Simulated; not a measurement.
# CH6GaInO: one molecule under many settings

Aim: run CH6GaInO under a spread of inputs, and see what each costs and gives.

Method: the settings change from run to run; program: unnamed code, Gaussian basis.

### Step 1. The relaxed structure

The geometry comes from an earlier relaxation with PBE0-D4 in a triple-zeta def2 set; it is a stationary point, not always the lowest conformer. In takes a core potential in def2 sets; no spin-orbit term is included.

SMILES `[CH3][In]([OH])[GaH2]`, 10 atoms, charge 0, spin multiplicity 1.

Atoms are counted from 1 here; the program's logs count them from 0.

Bond lengths: C1–In2 2.148 Å, C1–H5 1.090 Å, C1–H6 1.091 Å, C1–H7 1.091 Å, In2–O3 2.008 Å, In2–Ga4 2.622 Å, O3–H8 0.959 Å, Ga4–H9 1.577 Å, Ga4–H10 1.577 Å. Angles: In2–C1–H5 108.3°, In2–C1–H6 110.9°, In2–C1–H7 110.5°, H5–C1–H6 109.5°, H5–C1–H7 109.3°, H6–C1–H7 108.2°, C1–In2–O3 106.3°, C1–In2–Ga4 136.8°, O3–In2–Ga4 116.9°, In2–O3–H8 115.0°, In2–Ga4–H9 121.6°, In2–Ga4–H10 121.6°, H9–Ga4–H10 116.8°.

### Step 2. r2SCAN50/def2-mTZVP

Options: charge -1, multiplicity 2, restricted open-shell orbitals, atoms shaken by 0.08 Å.

Input file in.yaml:

```yaml
crystal:
  periodic: [false, false, false]
  atoms:
    - {symbol: C, position_ang: [0.606107, 1.855850, 0.301346]}
    - {symbol: In, position_ang: [-0.249528, 0.095595, 0.161180]}
    - {symbol: O, position_ang: [-1.203453, -0.321952, 1.885678]}
    - {symbol: Ga, position_ang: [-0.336083, -1.875215, -1.350908]}
    - {symbol: H, position_ang: [0.252325, 2.375837, 1.082378]}
    - {symbol: H, position_ang: [0.332664, 2.498786, -0.722588]}
    - {symbol: H, position_ang: [1.821601, 1.918542, 0.307047]}
    - {symbol: H, position_ang: [-1.445959, -1.161979, 2.158961]}
    - {symbol: H, position_ang: [-1.212418, -2.173569, -2.653398]}
    - {symbol: H, position_ang: [0.914226, -3.342334, -1.498206]}
basis:
  gaussian: {orbitals: def2-mTZVP}
total_charge: -1
magnetization: {spin_polarized: false, initial_magnetization: 1}
hamiltonian: {xc: {name: r2SCAN50}}
output: {forces: true}
```

Run with:

```
$ dft run in.yaml --threads 2 --pin off --events-out ev --progress --plain --max-ram 31744MiB --backend cpu
```

Output:

```text
Functional definition: r2SCAN50
  name "r2SCAN50"
  cite "Bursch, Neugebauer, Ehlert & Grimme, J. Chem. Phys. 156, 134105 (2022) doi:10.1063/5.0086040"
  cite "Furness, Kaplan, Ning, Perdew & Sun, J. Phys. Chem. Lett. 11, 8208 (2020) doi:10.1021/acs.jpclett.0c02405"
  cite "Furness, Kaplan, Ning, Perdew & Sun, J. Phys. Chem. Lett. 11, 9248 (2020) doi:10.1021/acs.jpclett.0c03077"
  parent r2scan
  parameter a = 0.5
  parameter k0 = 0.174
  parameter k1 = 0.065
  parameter a1 = 4.9479
  exchange = (1 - a)*r2scan_x(k0 = k0, k1 = k1, a1 = a1) + a*exact_x
  correlation = r2scan_c
1369 factors; integrals over basis functions are off by at most 1.2e-3 eV
mean field evaluation 1: about -60726.5907 eV, gradient 3.9e1 eV
mean field evaluation 2: about -60726.6397 eV, gradient 3.9e1 eV
mean field evaluation 4: about -60729.7619 eV, gradient 6.5e0 eV
mean field evaluation 8: about -60729.8537 eV, gradient 3.1e-1 eV
mean field evaluation 16: about -60729.8542 eV, gradient 3.5e-4 eV
mean field evaluation 32: about -60729.7616 eV, gradient 1.4e0 eV
mean field -60729.85418914 eV, -2231.7809772772 hartree, gradient 2.7e-5 eV, S^2 0.750000; 2 other end points of the search recorded, 0 dependent functions left out
the calculation of the forces begins
reference -60729.85420894 eV, -2231.7809780047 hartree; 37, 36 occupied and 96, 97 virtual orbitals, 1369 factors
Total energy: -60729.85420894 eV, -2231.7809780047 hartree
Atom 0 at     0.606107     1.855850     0.301346 Å, force     4.654740     3.588406    -5.085686 eV/Å
Atom 1 at    -0.249528     0.095595     0.161180 Å, force    -0.942619    -3.851379    -0.487164 eV/Å
Atom 2 at    -1.203453    -0.321952     1.885678 Å, force     0.525214     2.718560     0.229919 eV/Å
Atom 3 at    -0.336083    -1.875215    -1.350908 Å, force     0.976991    -2.522476    -1.039375 eV/Å
Atom 4 at     0.252325     2.375837     1.082378 Å, force    -1.004183     2.167190     2.781186 eV/Å
Atom 5 at     0.332664     2.498786    -0.722588 Å, force     0.708951    -1.668290     2.847620 eV/Å
Atom 6 at     1.821601     1.918542     0.307047 Å, force    -3.239773    -0.413847     0.085142 eV/Å
Atom 7 at    -1.445959    -1.161979     2.158961 Å, force    -0.520263    -2.083122     0.121283 eV/Å
Atom 8 at    -1.212418    -2.173569    -2.653398 Å, force    -0.058893     0.339991     0.109074 eV/Å
Atom 9 at     0.914226    -3.342334    -1.498206 Å, force    -1.100165     1.724966     0.438001 eV/Å
Dipole moment:     0.046803     1.242102     0.546506 e Å
```

Wall time 14 s (2 threads of AMD EPYC 7R13, shared host); peak memory 0.59 GiB.

Largest force 7.772 eV/Å.

### Step 3. wB97X-V/def2-TZVPP

Input file in.yaml:

```yaml
crystal:
  periodic: [false, false, false]
  atoms:
    - {symbol: C, position_ang: [0.703753, 1.958903, 0.222992]}
    - {symbol: In, position_ang: [-0.124890, -0.022389, 0.227319]}
    - {symbol: O, position_ang: [-1.087637, -0.228204, 1.977081]}
    - {symbol: Ga, position_ang: [-0.165463, -2.079273, -1.397854]}
    - {symbol: H, position_ang: [0.394487, 2.462204, 1.139412]}
    - {symbol: H, position_ang: [0.351560, 2.525416, -0.640569]}
    - {symbol: H, position_ang: [1.793743, 1.917823, 0.183181]}
    - {symbol: H, position_ang: [-1.509219, -1.079042, 2.109928]}
    - {symbol: H, position_ang: [-1.306063, -2.261981, -2.471657]}
    - {symbol: H, position_ang: [0.949738, -3.193466, -1.349833]}
basis:
  gaussian: {orbitals: def2-TZVPP}
hamiltonian: {xc: {name: wB97X-V}}
```

The command is unchanged.

Output:

```text
Functional definition: wB97X-V
  name "wB97X-V"
  cite "Mardirossian & Head-Gordon, Phys. Chem. Chem. Phys. 16, 9904 (2014) doi:10.1039/C3CP54374A"
  cite "Becke, J. Chem. Phys. 107, 8554 (1997) doi:10.1063/1.475007"
  cite "Vydrov & Van Voorhis, J. Chem. Phys. 133, 244103 (2010) doi:10.1063/1.3521275"
  parameter omega = 0.3/bohr
  parameter cx = 0.167
  parameter cx1 = 0.603
  parameter cx2 = 1.194
  parameter css0 = 0.556
  parameter css1 = -0.257
  parameter cos0 = 1.219
  parameter cos1 = -1.850
  parameter b = 6.0
  parameter c = 0.01
  exchange = spin_sum(e_x_unif_sr(omega)*poly(b97_u_x, 1 - cx, cx1, cx2)) + cx*exact_x_sr(omega) + exact_x_lr(omega)
  correlation = spin_sum(e_c_pw_same_spin*poly(b97_u_same, css0, css1))
      + integral(e_c_pw_opposite_spin*poly(b97_u_opposite, cos0, cos1)) + vv10(b, c)
1540 factors; their error is unknown
357 factors; integrals over basis functions are off by at most 8.4e-6 eV
mean field evaluation 1: about -60718.7173 eV, gradient 7.2e1 eV
mean field evaluation 2: about -60705.9157 eV, gradient 1.1e2 eV
mean field evaluation 4: about -60728.8088 eV, gradient 6.1e0 eV
mean field evaluation 8: about -60728.8976 eV, gradient 1.7e-1 eV
mean field evaluation 16: about -60729.0439 eV, gradient 2.3e-4 eV
mean field -60729.04392870 eV, -2231.7512007553 hartree, gradient 1.8e-5 eV, S^2 0.000000; 0 other end points of the search recorded, 0 dependent functions left out
reference -60729.04392569 eV, -2231.7512006448 hartree; 36, 36 occupied and 208, 208 virtual orbitals, 1540 factors
Total energy: -60729.04392569 eV, -2231.7512006448 hartree
```

It took 11 s on 2 threads of AMD EPYC 7R13, shared host; peak memory 0.71 GiB.

### Step 4. PBE/def2-SVPD

Set apart from the defaults: atoms shaken by 0.15 Å.

Input file in.yaml:

```yaml
crystal:
  periodic: [false, false, false]
  atoms:
    - {symbol: C, position_ang: [0.726840, 1.961141, 0.091448]}
    - {symbol: In, position_ang: [-0.481964, 0.011758, 0.354827]}
    - {symbol: O, position_ang: [-1.131817, -0.409981, 2.217221]}
    - {symbol: Ga, position_ang: [0.056027, -2.217735, -1.329735]}
    - {symbol: H, position_ang: [-0.041374, 2.189527, 1.282953]}
    - {symbol: H, position_ang: [0.280821, 2.421803, -0.455129]}
    - {symbol: H, position_ang: [1.687008, 1.813433, 0.124972]}
    - {symbol: H, position_ang: [-1.410168, -1.061638, 2.045208]}
    - {symbol: H, position_ang: [-1.423430, -2.152099, -2.448640]}
    - {symbol: H, position_ang: [0.819006, -3.385951, -1.618235]}
basis:
  gaussian: {orbitals: def2-SVPD}
hamiltonian: {xc: {name: PBE}}
output: {forces: true}
```

Launched as before.

Output:

```text
Functional definition: PBE
  name "PBE"
  cite "Perdew, Burke & Ernzerhof, Phys. Rev. Lett. 77, 3865 (1996) doi:10.1103/PhysRevLett.77.3865"
  parent pbe
  parameter kappa = 0.804
  parameter beta = 0.06672455060314922
  exchange = pbe_x(kappa = kappa, mu = beta*pi^2/3)
  correlation = pbe_c(beta = beta)
1506 factors; their error is unknown
mean field evaluation 1: about -60681.2209 eV, gradient 1.1e2 eV
mean field evaluation 2: about -60461.1432 eV, gradient 2.4e2 eV
mean field evaluation 4: about -60701.5620 eV, gradient 4.0e1 eV
mean field evaluation 8: about -60705.6249 eV, gradient 1.1e0 eV
mean field evaluation 16: about -60705.5828 eV, gradient 7.3e-4 eV
mean field -60705.58283023 eV, -2230.8890212890 hartree, gradient 2.1e-5 eV, S^2 0.000000; 0 other end points of the search recorded, 0 dependent functions left out
the calculation of the forces begins
reference -60705.58289798 eV, -2230.8890237788 hartree; 36, 36 occupied and 125, 125 virtual orbitals, 1506 factors
Total energy: -60705.58289798 eV, -2230.8890237788 hartree
Atom 0 at     0.726840     1.961141     0.091448 Å, force    -0.371941    -9.852260    15.561911 eV/Å
Atom 1 at    -0.481964     0.011758     0.354827 Å, force     2.118719    -0.132752    -1.641253 eV/Å
Atom 2 at    -1.131817    -0.409981     2.217221 Å, force    11.293839    27.224256     6.917793 eV/Å
Atom 3 at     0.056027    -2.217735    -1.329735 Å, force    -3.923849     2.786269    -0.167100 eV/Å
Atom 4 at    -0.041374     2.189527     1.282953 Å, force     3.021093    -0.012198    -2.901463 eV/Å
Atom 5 at     0.280821     2.421803    -0.455129 Å, force    -9.363109    10.658218   -12.711069 eV/Å
Atom 6 at     1.687008     1.813433     0.124972 Å, force     5.905777    -0.708379     0.590702 eV/Å
Atom 7 at    -1.410168    -1.061638     2.045208 Å, force   -11.988047   -27.652839    -6.115030 eV/Å
Atom 8 at    -1.423430    -2.152099    -2.448640 Å, force     1.443884    -0.079328     0.906214 eV/Å
Atom 9 at     0.819006    -3.385951    -1.618235 Å, force     1.863633    -2.230987    -0.440705 eV/Å
Dipole moment:     0.188547     0.018234    -0.272201 e Å
```

It took 2.7 s on 2 threads of AMD EPYC 7R13, shared host.

Largest force 30.754 eV/Å, dipole 1.59 D.

### Step 5. r2SCAN0/def2-mTZVP

Options: atoms shaken by 0.15 Å, a grid of angular degree 23, a point charge of 1.00 e beside it.

Input file in.yaml:

```yaml
crystal:
  periodic: [false, false, false]
  atoms:
    - {symbol: C, position_ang: [0.832457, 2.158635, 0.374795]}
    - {symbol: In, position_ang: [-0.042969, 0.346430, 0.064805]}
    - {symbol: O, position_ang: [-0.922705, -0.303768, 2.149484]}
    - {symbol: Ga, position_ang: [0.017371, -2.416703, -1.453514]}
    - {symbol: H, position_ang: [0.353414, 2.545915, 1.035693]}
    - {symbol: H, position_ang: [0.172181, 2.413574, -0.515163]}
    - {symbol: H, position_ang: [1.815009, 1.797857, 0.062312]}
    - {symbol: H, position_ang: [-1.421897, -1.262060, 1.878301]}
    - {symbol: H, position_ang: [-1.421557, -1.831021, -2.440393]}
    - {symbol: H, position_ang: [0.854538, -3.544530, -1.383152]}
basis:
  gaussian: {orbitals: def2-mTZVP, final_grid: {core_spheres: 8, valence_spheres: 7, degree: 23}, point_charges: [{charge: 1.00, position_ang: [5.731, 0.694, -0.311]}]}
hamiltonian: {xc: {name: r2SCAN0}}
```

The command is unchanged.

Output:

```text
Functional definition: r2SCAN0
  name "r2SCAN0"
  cite "Bursch, Neugebauer, Ehlert & Grimme, J. Chem. Phys. 156, 134105 (2022) doi:10.1063/5.0086040"
  cite "Furness, Kaplan, Ning, Perdew & Sun, J. Phys. Chem. Lett. 11, 8208 (2020) doi:10.1021/acs.jpclett.0c02405"
  cite "Furness, Kaplan, Ning, Perdew & Sun, J. Phys. Chem. Lett. 11, 9248 (2020) doi:10.1021/acs.jpclett.0c03077"
  parent r2scan
  parameter a = 0.25
  parameter k0 = 0.174
  parameter k1 = 0.065
  parameter a1 = 4.9479
  exchange = (1 - a)*r2scan_x(k0 = k0, k1 = k1, a1 = a1) + a*exact_x
  correlation = r2scan_c
1369 factors; integrals over basis functions are off by at most 1.2e-3 eV
mean field evaluation 1: about -60711.6008 eV, gradient 8.6e1 eV
mean field evaluation 2: about -60489.3367 eV, gradient 2.1e2 eV
mean field evaluation 4: about -60726.3810 eV, gradient 1.7e1 eV
mean field evaluation 8: about -60727.7140 eV, gradient 1.9e0 eV
mean field evaluation 16: about -60727.8108 eV, gradient 2.8e-3 eV
mean field -60727.81083065 eV, -2231.7058852377 hartree, gradient 7.9e-6 eV, S^2 0.000000; 0 other end points of the search recorded, 0 dependent functions left out
reference -60727.81084898 eV, -2231.7058859112 hartree; 36, 36 occupied and 97, 97 virtual orbitals, 1369 factors
Total energy: -60727.81084898 eV, -2231.7058859112 hartree
```

Run time: 2.8 s. Hardware: 2 threads of AMD EPYC 7R13, shared host.

(Part 1 of 2 ends here.)
